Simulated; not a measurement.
# MgTl: under pressure, part 2 of 3

The task, for MgTl: put it under pressure.

DFT LDA, scalar-relativistic, plane waves, PAW. The steps go on from the part before.

## Step 5: Relaxing at 15 GPa

At a set pressure the run lowers the enthalpy E + PV, so the energy alone may rise along the way.

Contents of input.yaml:

```yaml
crystal:
  lattice:
    - [3.4629478715, 0.0, 0.0]
    - [0.0, 3.4629478715, 0.0]
    - [0.0, 0.0, 3.4629478715]
  atoms:
    - { symbol: Mg, position: [0.0, 0.0, 0.0] }
    - { symbol: Tl, position: [0.5, 0.5, 0.5] }
basis:
  ecutwfc: 420
kpoints:
  mp_grid: { grid: [12, 12, 12] }
hamiltonian:
  xc: lda
scf:
  occupations: { method: fermi_dirac, width: 0.15 }
output:
  forces: true
  stress: true
  eigenvalues: true
relax:
  adjacent_minimum: "off"
  f_tol: 0.001
  max_steps: 60
  cell: { stress_tol: 0.02, p_target: 15.0 }
```

On the command line:

```bash
$ dft run input.yaml --threads 1 --pin off --max-ram 3072MiB --backend cpu --events-out ev --progress --plain --runs-dir out
```

Standard output:

```text
Warning: RAYON_NUM_THREADS=1 ignored (pool sized by the plan → 1); use --threads N
Engine: dft, aarch64-unknown-linux-gnu
Pseudopotentials: kind: paw
Pseudopotential: Mg, paw, valence charge 10, recommended cutoff 420 eV (normal), Mg.paw
Pseudopotential: Tl, paw, valence charge 13, recommended cutoff 420 eV (normal), Tl.paw
Functional definition: SPW92
  exchange = slater_x
  correlation = pw_c
Crystal: 2 atoms, lattice volume = 41.528 Å³
Basis set: ecut = 420 eV, 799 PW (Γ)
Bands: 16, of which v1, the nominal top of the filled ones, is band 12 counted from 1 (11 counted from 0)
Symmetry: 48 space group operations
Space group: Pm-3m (ITA 221), of the structure as read, at distance tolerance 3.5e-5 Å
k-points: 84 of 1728
Non-local potential: Mg, projectors of the file, l = 0: 3, l = 1: 2, l = 2: 1
Non-local potential: Tl, projectors of the file, l = 0: 2, l = 1: 2, l = 2: 2, l = 3: 1
PAW form: soft (Blöchl's): semilocal exchange-correlation on the pseudo side does not see the compensation charge
PAW frozen core: Mg, regenerated for the run's functional, and the local potential with it (the file was generated under x = pbe(κ = 0.804, μ = 0.2195149727645171), c = pbe(β = 0.06672455060314922))
PAW frozen core: Tl, regenerated for the run's functional, and the local potential with it (the file was generated under x = pbe(κ = 0.804, μ = 0.2195149727645171), c = pbe(β = 0.06672455060314922))
PAW one-centre angular grid: Mg, 110 points (default); XC on 64 Gauss nodes
PAW one-centre angular grid: Tl, 590 points (default); XC on 64 Gauss nodes
Initial density: superposition of atomic densities (neutral atoms: chi_scale 0, normalization atom), corrected by the library's trained network
Initial wavefunctions: pseudopotential atomic-orbital guess
Functional: x = slater, c = lda
SCF iter   1: F=—  HF=-13048.396247 eV  |F-HF|=—  |Δ(HF+E_count)|=         —  Δρ=6.34e-3  dr2=1.28e-2  ethr=1.77e-3  ⟨swp⟩=5.2  Hψ=6605  notcnv=0
preconditioner: auto → none  [metal: Δε(μ)=0.010 eV  Ē_g=14.395 eV  σ=0.150 eV  W_gap=0.02  n_scr=6 (ndim 8)  ℏωp=22.3 eV  f_vac=0.000  D(μ)=0.70/eV (n_scr^D=0)  sad-step TF]
SCF iter   2: F=—  HF=-13048.388076 eV  |F-HF|=—  |Δ(HF+E_count)|=   8.17e-3  Δρ=3.10e-3  dr2=4.34e-3  ethr=5.56e-5  ⟨swp⟩=2.9  Hψ=2788  notcnv=0
SCF iter   3: F=—  HF=-13048.385927 eV  |F-HF|=—  |Δ(HF+E_count)|=   2.15e-3  Δρ=4.07e-4  dr2=3.97e-5  ethr=1.89e-5  ⟨swp⟩=2.0  Hψ=2214  notcnv=0
SCF iter   4: F=—  HF=-13048.385909 eV  |F-HF|=—  |Δ(HF+E_count)|=   1.81e-5  Δρ=1.66e-4  dr2=1.14e-5  ethr=1.73e-7  ⟨swp⟩=2.0  Hψ=2305  notcnv=0
SCF iter   5: F=—  HF=-13048.385904 eV  |F-HF|=—  |Δ(HF+E_count)|=   4.54e-6  Δρ=3.43e-5  dr2=3.32e-7  ethr=4.97e-8  ⟨swp⟩=2.0  Hψ=1975  notcnv=0
SCF iter   6: F=-13048.385904 eV  HF=-13048.385904 eV  |F-HF|=9.66e-8  |Δ(HF+E_count)|=   1.45e-7  Δρ=1.38e-5  dr2=8.62e-8  ethr=4.35e-10  ⟨swp⟩=5.5  Hψ=6043  notcnv=0
SCF 1 converged in 6 iterations: F = -13048.385904 eV  dr2 = 8.62e-8
relax step   1: F+E_penalty+E_count = -13048.38590410 eV  Δ(F+E_penalty+E_count) = +0.000e0 eV  max|allowed force component| = 9.401e-29 eV/Å  Δτ_max = 0.0000 Å  P = +4.984 GPa  Ω = 41.528 Å³  (6 SCF iters, dr2 threshold 1.00e-7 eV, accepted)
Crystal: 2 atoms, lattice volume = 35.746 Å³
Basis set: ecut = 420 eV, 739 PW (Γ)
Initial density: handed on by an earlier stage of this run
Initial wavefunctions: those handed on with the density
iter 1 solved again at ethr=1.46e-4 eV; its pass at ethr=3.10e-3 eV (dr2=3.37e-2 eV) is discarded
SCF iter   1: F=—  HF=-13048.001027 eV  |F-HF|=—  |Δ(HF+E_count)|=         —  Δρ=8.30e-3  dr2=3.40e-2  ethr=1.46e-4  ⟨swp⟩=1.0  Hψ=8408  notcnv=0
preconditioner: auto → none  [metal: Δε(μ)=0.067 eV  Ē_g=15.086 eV  σ=0.150 eV  W_gap=0.11  n_scr=6 (ndim 8)  ℏωp=24.1 eV  f_vac=0.000  D(μ)=0.62/eV (n_scr^D=0)]
SCF iter   2: F=—  HF=-13047.987471 eV  |F-HF|=—  |Δ(HF+E_count)|=   1.36e-2  Δρ=3.02e-3  dr2=1.37e-3  ethr=1.46e-4  ⟨swp⟩=2.0  Hψ=2124  notcnv=0
SCF iter   3: F=—  HF=-13047.986974 eV  |F-HF|=—  |Δ(HF+E_count)|=   4.97e-4  Δρ=1.33e-3  dr2=2.61e-4  ethr=5.94e-6  ⟨swp⟩=2.1  Hψ=2003  notcnv=0
SCF iter   4: F=—  HF=-13047.986880 eV  |F-HF|=—  |Δ(HF+E_count)|=   9.36e-5  Δρ=1.79e-4  dr2=4.51e-6  ethr=1.13e-6  ⟨swp⟩=1.7  Hψ=1657  notcnv=0
SCF iter   5: F=—  HF=-13047.986880 eV  |F-HF|=—  |Δ(HF+E_count)|=   2.66e-7  Δρ=1.29e-5  dr2=2.58e-8  ethr=8.70e-10  ⟨swp⟩=3.8  Hψ=6276  notcnv=0
SCF iter   6: F=-13047.986880 eV  HF=-13047.986880 eV  |F-HF|=1.16e-10  |Δ(HF+E_count)|=   1.28e-8  Δρ=1.09e-6  dr2=1.79e-10  ethr=1.12e-10  ⟨swp⟩=1.9  Hψ=3837  notcnv=0
SCF 2 converged in 6 iterations: F = -13047.986880 eV  dr2 = 1.79e-10
relax step   2: F+E_penalty+E_count = -13047.98687984 eV  Δ(F+E_penalty+E_count) = +3.990e-1 eV  max|allowed force component| = 7.289e-30 eV/Å  Δτ_max = 0.0000 Å  P = +18.990 GPa  Ω = 35.746 Å³  energy of the carried Pulay correction = +1.223e-3 eV  (6 SCF iters, dr2 threshold 2.00e-7 eV, accepted)
Crystal: 2 atoms, lattice volume = 37.221 Å³
iter 1 solved again at ethr=1.33e-5 eV; its pass at ethr=3.10e-3 eV (dr2=3.07e-3 eV) is discarded
SCF iter   1: F=—  HF=-13048.140571 eV  |F-HF|=—  |Δ(HF+E_count)|=         —  Δρ=2.40e-3  dr2=3.11e-3  ethr=1.33e-5  ⟨swp⟩=1.0  Hψ=8080  notcnv=0
preconditioner: auto → none  [metal: Δε(μ)=0.048 eV  Ē_g=15.069 eV  σ=0.150 eV  W_gap=0.08  n_scr=6 (ndim 8)  ℏωp=23.6 eV  f_vac=0.000  D(μ)=0.65/eV (n_scr^D=0)]
SCF iter   2: F=—  HF=-13048.139321 eV  |F-HF|=—  |Δ(HF+E_count)|=   1.25e-3  Δρ=9.08e-4  dr2=1.29e-4  ethr=1.33e-5  ⟨swp⟩=2.0  Hψ=1974  notcnv=0
SCF iter   3: F=—  HF=-13048.139274 eV  |F-HF|=—  |Δ(HF+E_count)|=   4.73e-5  Δρ=3.87e-4  dr2=2.46e-5  ethr=5.59e-7  ⟨swp⟩=2.0  Hψ=1764  notcnv=0
SCF iter   4: F=—  HF=-13048.139265 eV  |F-HF|=—  |Δ(HF+E_count)|=   9.20e-6  Δρ=7.94e-5  dr2=9.80e-7  ethr=1.07e-7  ⟨swp⟩=1.2  Hψ=1425  notcnv=0
SCF iter   5: F=-13048.139265 eV  HF=-13048.139265 eV  |F-HF|=1.06e-9  |Δ(HF+E_count)|=   2.42e-7  Δρ=7.50e-6  dr2=8.17e-9  ethr=8.70e-10  ⟨swp⟩=5.0  Hψ=6027  notcnv=0
SCF 3 converged in 5 iterations: F = -13048.139265 eV  dr2 = 8.17e-9
relax step   3: F+E_penalty+E_count = -13048.13926468 eV  Δ(F+E_penalty+E_count) = -1.524e-1 eV  max|allowed force component| = 4.273e-30 eV/Å  Δτ_max = 0.0000 Å  P = +14.323 GPa  Ω = 37.221 Å³  energy of the carried Pulay correction = +8.940e-4 eV  (5 SCF iters, dr2 threshold 2.00e-7 eV, accepted)
Crystal: 2 atoms, lattice volume = 36.995 Å³
iter 1 solved again at ethr=2.93e-7 eV; its pass at ethr=3.10e-3 eV (dr2=6.75e-5 eV) is discarded
SCF iter   1: F=—  HF=-13048.118591 eV  |F-HF|=—  |Δ(HF+E_count)|=         —  Δρ=3.52e-4  dr2=6.67e-5  ethr=2.93e-7  ⟨swp⟩=2.1  Hψ=7779  notcnv=0
preconditioner: auto → none  [metal: Δε(μ)=0.030 eV  Ē_g=15.043 eV  σ=0.150 eV  W_gap=0.05  n_scr=6 (ndim 8)  ℏωp=23.6 eV  f_vac=0.000  D(μ)=0.64/eV (n_scr^D=0)]
SCF iter   2: F=—  HF=-13048.118564 eV  |F-HF|=—  |Δ(HF+E_count)|=   2.69e-5  Δρ=1.29e-4  dr2=2.59e-6  ethr=2.90e-7  ⟨swp⟩=2.0  Hψ=1974  notcnv=0
SCF iter   3: F=—  HF=-13048.118563 eV  |F-HF|=—  |Δ(HF+E_count)|=   9.99e-7  Δρ=5.54e-5  dr2=4.95e-7  ethr=8.70e-10  ⟨swp⟩=5.2  Hψ=6172  notcnv=0
SCF iter   4: F=-13048.118562 eV  HF=-13048.118562 eV  |F-HF|=4.69e-9  |Δ(HF+E_count)|=   1.93e-7  Δρ=9.76e-6  dr2=1.43e-8  ethr=8.70e-10  ⟨swp⟩=4.9  Hψ=5356  notcnv=0
SCF 4 converged in 4 iterations: F = -13048.118562 eV  dr2 = 1.43e-8
relax step   4: F+E_penalty+E_count = -13048.11856248 eV  Δ(F+E_penalty+E_count) = +2.070e-2 eV  max|allowed force component| = 4.758e-30 eV/Å  Δτ_max = 0.0000 Å  P = +14.981 GPa  Ω = 36.995 Å³  energy of the carried Pulay correction = +9.439e-4 eV  (4 SCF iters, dr2 threshold 2.00e-7 eV, accepted)
Initial wavefunctions: pseudopotential atomic-orbital guess (no wavefunctions were taken with the density)
iter 1 solved again at ethr=9.20e-8 eV; its pass at ethr=3.10e-3 eV (dr2=2.12e-5 eV) is discarded
SCF iter   1: F=—  HF=-13048.117713 eV  |F-HF|=—  |Δ(HF+E_count)|=         —  Δρ=1.46e-4  dr2=1.39e-6  ethr=9.20e-8  ⟨swp⟩=3.0  Hψ=10265  notcnv=0
preconditioner: auto → none  [metal: Δε(μ)=0.030 eV  Ē_g=15.051 eV  σ=0.150 eV  W_gap=0.05  n_scr=6 (ndim 8)  ℏωp=23.6 eV  f_vac=0.000  D(μ)=0.64/eV (n_scr^D=0)]
SCF iter   2: F=—  HF=-13048.117713 eV  |F-HF|=—  |Δ(HF+E_count)|=   2.66e-7  Δρ=6.93e-5  dr2=2.78e-7  ethr=6.05e-9  ⟨swp⟩=2.0  Hψ=1778  notcnv=0
SCF iter   3: F=—  HF=-13048.117713 eV  |F-HF|=—  |Δ(HF+E_count)|=   4.65e-8  Δρ=1.62e-5  dr2=2.35e-8  ethr=1.21e-9  ⟨swp⟩=2.0  Hψ=1488  notcnv=0
SCF iter   4: F=—  HF=-13048.117713 eV  |F-HF|=—  |Δ(HF+E_count)|=   1.16e-9  Δρ=2.18e-6  dr2=4.90e-10  ethr=1.02e-10  ⟨swp⟩=2.0  Hψ=1969  notcnv=0
SCF iter   5: F=—  HF=-13048.117713 eV  |F-HF|=—  |Δ(HF+E_count)|=  4.73e-11  Δρ=2.74e-7  dr2=6.14e-12  ethr=2.13e-12  ⟨swp⟩=2.5  Hψ=1935  notcnv=0
SCF iter   6: F=-13048.117713 eV  HF=-13048.117713 eV  |F-HF|=7.28e-12  |Δ(HF+E_count)|=  3.64e-12  Δρ=3.08e-8  dr2=1.21e-13  ethr=1.00e-12  ⟨swp⟩=5.0  Hψ=4859  notcnv=0
SCF 5 converged in 6 iterations: F = -13048.117713 eV  dr2 = 1.21e-13
relax step   5: F+E_penalty+E_count = -13048.11771277 eV  Δ(F+E_penalty+E_count) = +8.497e-4 eV  max|allowed force component| = 1.479e-30 eV/Å  Δτ_max = 0.0000 Å  P = +14.969 GPa  Ω = 36.995 Å³  stress off target by 3.09e-2 GPa  SCF on the basis re-selected at this cell (its energy is not comparable with the rows above)  (6 SCF iters)
basis re-selected at this cell: Δ(F+E_penalty+E_count) = +8.497e-4 eV, ΔP = -0.012 GPa vs the last step (what re-selecting the basis moved, of the pressure what is left beyond the Pulay correction that the steps carried, after the strain that the cell walked since its last selection, with what the two solves' SCF thresholds leave and, on support functions, any second-order correction that the steps lacked; it is no measure of the basis error at this ecutwfc). This SCF's stress stands 3.09e-2 GPa from its target on what of the cell is left free (relax.cell.stress_tol is 2.00e-2 GPa) and its largest allowed force component is 1.48e-30 eV/Å (relax.f_tol is 1.00e-3 eV/Å): not within both, so this SCF does not close the relaxation
Crystal: 2 atoms, lattice volume = 36.984 Å³
iter 1 solved again at ethr=6.08e-10 eV; its pass at ethr=3.10e-3 eV (dr2=1.40e-7 eV) is discarded
SCF iter   1: F=—  HF=-13048.116751 eV  |F-HF|=—  |Δ(HF+E_count)|=         —  Δρ=1.62e-5  dr2=1.41e-7  ethr=6.08e-10  ⟨swp⟩=2.0  Hψ=7760  notcnv=0
preconditioner: auto → none  [metal: Δε(μ)=0.030 eV  Ē_g=15.052 eV  σ=0.150 eV  W_gap=0.05  n_scr=6 (ndim 8)  ℏωp=23.6 eV  f_vac=0.000  D(μ)=0.64/eV (n_scr^D=0)]
SCF iter   2: F=—  HF=-13048.116751 eV  |F-HF|=—  |Δ(HF+E_count)|=   5.66e-8  Δρ=6.04e-6  dr2=5.65e-9  ethr=6.08e-10  ⟨swp⟩=2.0  Hψ=1974  notcnv=0
SCF iter   3: F=-13048.116751 eV  HF=-13048.116751 eV  |F-HF|=4.58e-10  |Δ(HF+E_count)|=   2.10e-9  Δρ=2.59e-6  dr2=1.09e-9  ethr=1.04e-11  ⟨swp⟩=4.0  Hψ=4099  notcnv=0
SCF 6 converged in 3 iterations: F = -13048.116751 eV  dr2 = 1.09e-9
relax step   6: F+E_penalty+E_count = -13048.11675057 eV  Δ(F+E_penalty+E_count) = +9.622e-4 eV  max|allowed force component| = 5.637e-30 eV/Å  Δτ_max = 0.0000 Å  P = +14.999 GPa  Ω = 36.984 Å³  energy of the carried Pulay correction = +2.459e-6 eV  (3 SCF iters, dr2 threshold 2.39e-9 eV, accepted)
iter 1 solved again at ethr=8.03e-8 eV; its pass at ethr=3.10e-3 eV (dr2=1.85e-5 eV) is discarded
SCF iter   1: F=—  HF=-13048.116753 eV  |F-HF|=—  |Δ(HF+E_count)|=         —  Δρ=2.41e-6  dr2=1.01e-9  ethr=8.03e-8  ⟨swp⟩=3.0  Hψ=10282  notcnv=0
eigensolver tolerance schedule: the retry pair's looser diagonalisation over-reported the residual by 18273.18 of it (diagonalisation noise at 0.90 of the residual, at the tolerance the schedule requests for it); recorded, not acted on — ethr = c·dr2/N_el stays at c = 1.0e-1
preconditioner: auto → none  [metal: Δε(μ)=0.030 eV  Ē_g=15.053 eV  σ=0.150 eV  W_gap=0.05  n_scr=6 (ndim 8)  ℏωp=23.6 eV  f_vac=0.000  D(μ)=0.64/eV (n_scr^D=0)]
SCF iter   2: F=—  HF=-13048.116751 eV  |F-HF|=—  |Δ(HF+E_count)|=   2.35e-6  Δρ=1.40e-6  dr2=2.87e-10  ethr=4.39e-12  ⟨swp⟩=3.2  Hψ=3084  notcnv=0
SCF iter   3: F=—  HF=-13048.116751 eV  |F-HF|=—  |Δ(HF+E_count)|=  6.18e-11  Δρ=4.63e-7  dr2=4.67e-11  ethr=1.25e-12  ⟨swp⟩=2.0  Hψ=2314  notcnv=0
SCF iter   4: F=—  HF=-13048.116751 eV  |F-HF|=—  |Δ(HF+E_count)|=  3.46e-11  Δρ=1.51e-7  dr2=4.45e-12  ethr=1.00e-12  ⟨swp⟩=1.0  Hψ=1379  notcnv=0
SCF iter   5: F=-13048.116751 eV  HF=-13048.116751 eV  |F-HF|=1.82e-12  |Δ(HF+E_count)|=  9.09e-12  Δρ=1.68e-8  dr2=6.95e-14  ethr=1.00e-12  ⟨swp⟩=5.0  Hψ=4878  notcnv=0
SCF 7 converged in 5 iterations: F = -13048.116751 eV  dr2 = 6.95e-14
relax step   7: F+E_penalty+E_count = -13048.11675057 eV  Δ(F+E_penalty+E_count) = -5.275e-11 eV  max|allowed force component| = 5.267e-30 eV/Å  Δτ_max = 0.0000 Å  P = +14.999 GPa  Ω = 36.984 Å³  stress off target by 5.96e-4 GPa  SCF on the basis re-selected at this cell (its energy is not comparable with the rows above)  (5 SCF iters)
basis re-selected at this cell: Δ(F+E_penalty+E_count) = -5.275e-11 eV, ΔP = +0.000 GPa vs the last step (what re-selecting the basis moved, of the pressure what is left beyond the Pulay correction that the steps carried, after the strain that the cell walked since its last selection, with what the two solves' SCF thresholds leave and, on support functions, any second-order correction that the steps lacked; it is no measure of the basis error at this ecutwfc). This SCF's stress stands 5.96e-4 GPa from its target on what of the cell is left free (relax.cell.stress_tol is 2.00e-2 GPa) and its largest allowed force component is 5.27e-30 eV/Å (relax.f_tol is 1.00e-3 eV/Å): within both
SCF converged after 5 iterations
Free energy (F): -13048.116751 eV
Harris-Foulkes:  -13048.116751 eV  (|F-HF|=1.82e-12)
Internal energy: -13048.069435 eV  (E = F + TS)
E sigma→0 (E₀):  -13048.093093 eV
Entropy (-TS):   -0.047316 eV (-23.658 meV/atom)
Fermi energy:    12.894057 eV
--- Per-component energies (eV) ---
  E_band       = -261.669415
  E_kinetic    = 415.905843
  E_local      = -2155.488844  (includes V_loc(G=0)·N_el)
  E_nonlocal   = 417.305414
  E_hartree    = 774.858166
  E_xc         = -261.117051
  E_vxc        = -185.035028  (∫ρ·V_xc dr)
  E_paw        = -10139.643769  (= ΣΔE_a)
  E_vpaw       = -304.073173  (= ΣTr[D̂ρ^β])
  E_aug_tail   = 0.000036  (compensation charges beyond the density's cutoff)
  E_ewald      = -2099.898149
  E_core_change = 0.008919  (= ΣΔE_core)
  E_smearing   = -0.047316  (= −TS)
  E_closure    = -0.000000  (closes the sum)
  Σ components = -13048.116751   (vs F -13048.116751, Δ=0.00e0)
--- Forces (eV/Å), atoms counted from 1 ---
  atom   1  Mg    -0.00000000    -0.00000000    -0.00000000
  atom   2  Tl    -0.00000000     0.00000000     0.00000000
  max |Σ_I F_I| component: 1.05e-29 eV/Å
--- Stress (GPa, compression-positive) ---
       14.999404       0.000000       0.000000
        0.000000      14.999404      -0.000000
        0.000000      -0.000000      14.999404
  P = ⅓ Tr σ = 14.9994 GPa (149.994 kbar)
--- Band table (eV; the first three rows and the last of 84) ---
  k-point 0: bands = ["-63.0638", "-30.4896", "-30.4896", "-30.4896", "0.2317", "0.2317", "0.9516", "0.9516", "0.9516", "1.2983", "15.4815", "15.4815", "15.4815", "18.5858", "18.6290", "18.6290"]
  k-point 1: bands = ["-63.0637", "-30.4904", "-30.4896", "-30.4896", "0.2369", "0.2664", "0.9335", "0.9335", "0.9536", "1.4012", "14.3373", "15.5981", "15.5981", "18.6392", "18.6714", "19.8795"]
  k-point 2: bands = ["-63.0636", "-30.4926", "-30.4894", "-30.4894", "0.2512", "0.3511", "0.8848", "0.8848", "0.9590", "1.7219", "12.4710", "15.9375", "15.9375", "18.6686", "18.8768", "22.1119"]
  k-point 83: bands = ["-63.0621", "-30.4991", "-30.4991", "-30.4991", "0.3234", "0.3234", "0.3234", "1.3231", "1.3231", "9.7908", "11.9566", "11.9566", "11.9566", "15.3534", "15.3534", "15.3534"]
--- Relaxed structure (5 steps of the walk, 5 accepted, 2 SCFs on fresh bases) ---
  F+E_penalty+E_count = -13048.11675057 eV   max|allowed force component| = 5.267e-30 eV/Å   (the final SCF, on the basis selected at the relaxed cell)
  cell:  # Å, volume = 36.9842 Å³
    - [3.3317471355503026, 1.4946018839255109e-33, -3.851859888774472e-34]
    - [9.860360079857567e-34, 3.3317471355503026, -2.5679065925163143e-34]
    - [-1.1555579666323413e-33, -2.5679065925163143e-34, 3.3317471355503026]
  atoms:
    - { symbol: Mg, position: [-2.966151022543617e-34, 5.932302045087344e-34, 5.93230204508736e-34] }
    - { symbol: Tl, position: [0.5, 0.5, 0.5] }
```

Run time: 20 s. Hardware: 1 thread of Arm Neoverse V1, shared host; peak memory 0.33 GiB.

Relaxation path:

```csv
step,energy from step 1 (eV/cell),largest force component (eV/Å),pressure (GPa),volume (Å³)
1,0.0000,0.0000,4.98,41.53
2,0.3990,0.0000,18.99,35.75
3,0.2466,0.0000,14.32,37.22
4,0.2673,0.0000,14.98,36.99
5,0.2682,0.0000,14.97,36.99
6,0.2692,0.0000,15.00,36.98
7,0.2692,0.0000,15.00,36.98
```

Step 1 is the start. Steps 5, 7 each repeat the geometry before them on a plane-wave basis chosen anew, so the energy can jump there without any move.

«Before» is this run's own start.

|  | before | after | change |
| --- | --- | --- | --- |
| a (Å) | 3.463 | 3.332 | -3.8 % |
| b (Å) | 3.463 | 3.332 | -3.8 % |
| c (Å) | 3.463 | 3.332 | -3.8 % |
| volume (Å³/atom) | 20.76 | 18.49 | -10.9 % |
| shortest distance (Å) | 2.999 | 2.885 | -3.8 % |
| space group (0.01 Å) | Pm-3m | Pm-3m | same |

The run keeps the 48 symmetry operations of the start, so it could not have lowered the symmetry.

## Step 6: Phonons at Γ at 15 GPa

Contents of input.yaml:

```yaml
crystal:
  lattice:
    - [3.3317471356, 0.0, 0.0]
    - [0.0, 3.3317471356, 0.0]
    - [0.0, 0.0, 3.3317471356]
  atoms:
    - { symbol: Mg, position: [0.0, 0.0, 0.0] }
    - { symbol: Tl, position: [0.5, 0.5, 0.5] }
basis:
  ecutwfc: 420
kpoints:
  mp_grid: { grid: [12, 12, 12] }
hamiltonian:
  xc: lda
scf:
  occupations: { method: fermi_dirac, width: 0.15 }
output:
  eigenvalues: true
phonons:
  method: dfpt
  eigenvectors: true
```

On the command line:

```bash
$ dft run input.yaml --threads 1 --pin off --max-ram 3072MiB --backend cpu --events-out ev --progress --plain --runs-dir out
```

Standard output, cut to the lines that bear on the results:

```text
Warning: RAYON_NUM_THREADS=1 ignored (pool sized by the plan → 1); use --threads N
[...]
[... 4 set-up lines as earlier in the session ...]
[...]
Crystal: 2 atoms, lattice volume = 36.984 Å³
[...]
  k mesh reduced under 8 symmetry operations, with k and −k counted as one. Each operation leaves every solved perturbation unchanged. A smaller set is not used because it would not reduce the number of displacements times k-points to solve
  ASR residual: 5.494e-5 → 0.000e0 eV/Å²; symmetrization residual: 1.172e-5 eV/Å²
  ASR residual per site (eV/Å²): 5.49e-5 5.53e-6
  Γ frequencies (cm⁻¹): 0.00 0.00 0.00 221.29 221.29 221.29
  non-analytic LO–TO correction: not included (Born effective charges unavailable; polar crystals: no LO–TO splitting at Γ)
```

Wall time 27 s (1 thread of Arm Neoverse V1, shared host); peak memory 0.56 GiB.

The optical modes at Γ, the three translations left out (i: imaginary):

```
cm⁻¹  modes
 221      3
```

(Continued in part 3 of 3.)
